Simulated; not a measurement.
# CrH3Ru: one candidate of a structure search, part 2 of 2

Where does this trial cell of CrH3Ru go when cell and atoms are let free?

DFT PBE, scalar-relativistic, plane waves, PAW. Earlier steps stand in the parts before.

## (4) Relaxation on the finer mesh

The end of the coarse run is made exact in the group found at a tolerance of 0.06 Å and reduced to its primitive cell.

The input, input.yaml:

```yaml
crystal:
  lattice:
    - [3.307285557, 0.0, 0.0]
    - [0.0, 3.307285557, 0.0]
    - [0.0, 0.0, 3.307285557]
  atoms:
    - { symbol: Cr, position: [0.5, 0.5, 0.5], spin: 1.61 }
    - { symbol: H, position: [0.0, 0.5, 0.5] }
    - { symbol: H, position: [0.5, 0.0, 0.5] }
    - { symbol: H, position: [0.5, 0.5, 0.0] }
    - { symbol: Ru, position: [0.0, 0.0, 0.0], spin: 0.92 }
basis:
  ecutwfc: 420
kpoints:
  mp_grid: { grid: [12, 12, 12] }
hamiltonian:
  xc: pbe
scf:
  occupations: { method: gaussian, width: 0.1 }
output:
  forces: true
  stress: true
  eigenvalues: true
  populations: true
magnetization:
  spin_polarized: true
relax:
  adjacent_minimum: "off"
  f_tol: 0.01
  max_steps: 80
  cell: { stress_tol: 0.05 }
```

The run is started by

```bash
dft run input.yaml --threads 1 --pin off --max-ram 2048MiB --backend cpu --events-out ev --progress --plain --runs-dir out
```

Standard output, cut to the lines that bear on the results:

```text
Warning: RAYON_NUM_THREADS=1 ignored (pool sized by the plan → 1); use --threads N
[...]
Pseudopotentials: kind: paw
Pseudopotential: Cr, paw, valence charge 14, recommended cutoff 420 eV (normal), Cr.paw
Pseudopotential: H, paw, valence charge 1, recommended cutoff 420 eV (normal), H.paw
Pseudopotential: Ru, paw, valence charge 16, recommended cutoff 420 eV (normal), Ru.paw
Functional definition: PBE
[...]
Crystal: 5 atoms, lattice volume = 36.176 Å³
Basis set: ecut = 420 eV, 739 PW (Γ), exchange–correlation on 48×48×48 points (8 copies of the dense FFT grid, shifted against one another)
Bands: 23, of which v1, the nominal top of the filled ones, is band 17 counted from 1 (16 counted from 0)
Symmetry: 48 space group operations
Space group: Pm-3m (ITA 221), of the structure as read, at distance tolerance 3.3e-5 Å
Magnetic group: BNS 221.92 (UNI 1594), of the structure as read, at distance tolerance 3.3e-5 Å
[...]
[... band rows left out ...]
[...]
--- Relaxed structure (2 steps of the walk, 2 accepted, 1 SCFs on fresh bases) ---
  F+E_penalty+E_count = -9301.79846340 eV   max|allowed force component| = 6.548e-30 eV/Å   (the final SCF, on the basis selected at the relaxed cell)
  cell:  # Å, volume = 36.1331 Å³
    - [3.3059930314773758, 0.0, 0.0]
    - [-3.209883240645393e-35, 3.3059930314773758, -3.009265538105056e-35]
    - [0.0, -3.009265538105056e-35, 3.3059930314773758]
  atoms:
    - { symbol: Cr, position: [0.5, 0.5, 0.5] }
    - { symbol: H, position: [-1.5543951494346865e-37, 0.5, 0.5] }
    - { symbol: H, position: [0.5, 8.814557859599024e-38, 0.5] }
    - { symbol: H, position: [0.5, 0.5, 1.1373623044643428e-38] }
    - { symbol: Ru, position: [6.217580597738675e-37, -3.667993431897664e-37, -3.6016472974705736e-38] }
--- Löwdin populations: 5 sites ---
  site symbol       q [e]    m [muB]
     0     Cr     13.7301     2.1842
     1      H      1.1311    -0.0297
     2      H      1.1311    -0.0297
     3      H      1.1311    -0.0297
     4     Ru     15.7382     0.9866
  spilling = 0.004191 (of n_electrons = 33.000000)
```

Run time: 36 s. Hardware: 1 thread of Arm Neoverse V1, shared host; peak memory 0.42 GiB.

Relaxation path:

| step | energy from step 1 (eV/cell) | largest force component (eV/Å) | pressure (GPa) | volume (Å³) |
| --- | --- | --- | --- | --- |
| 1 | 0.0000 | 0.0000 | -0.17 | 36.18 |
| 2 | -0.0001 | 0.0000 | 0.02 | 36.13 |
| 3 | 0.0000 | 0.0000 | 0.02 | 36.13 |

Step 1 is the start. Step 3 repeats the geometry before it on a plane-wave basis chosen anew for that cell, so its energy need not be comparable with the rows above.

|  | before | after | change |
| --- | --- | --- | --- |
| a (Å) | 3.307 | 3.306 | 0.0 % |
| b (Å) | 3.307 | 3.306 | 0.0 % |
| c (Å) | 3.307 | 3.306 | 0.0 % |
| volume (Å³/atom) | 7.24 | 7.23 | -0.1 % |
| shortest distance (Å) | 1.654 | 1.653 | 0.0 % |
| space group (0.01 Å) | Pm-3m | Pm-3m | same |

Forces and stress were held to the start's 48 operations: a distortion of lower symmetry was not tested.

Per atom:

```csv
atom,moment in the atom's sphere (μB),Löwdin electrons
Cr1,1.44,13.73
H2,0.00,1.13
H3,0.00,1.13
H4,0.00,1.13
Ru5,0.85,15.74
```

## (5) What came out

The summary covers parts 1 to 2. Changes of volume or cell count from the first structure of part 1.

| quantity | value |
| --- | --- |
| symmetry at the end (tolerance 0.05 Å) | space group Pm-3m (No. 221) |
| conventional cell | a = 3.306 Å, b = 3.306 Å, c = 3.306 Å, α = 90.00°, β = 90.00°, γ = 90.00° |
| volume | 7.23 Å³/atom |
| energy over the elements (uncorrected; H, N, O, F and Cl as molecules) | +0.45 eV/atom |
| gap on the mesh | none (metal) |
| total moment | 3.07 μB/cell |

The space group Pm-3m (No. 221) is kept, and the volume per atom shrinks by 8.9 % from the first guess. With a positive formation energy it can't be a ground state. No finished test with a distortion of lower symmetry is shown, so the end may be a saddle point. Other magnetic orders were not searched.
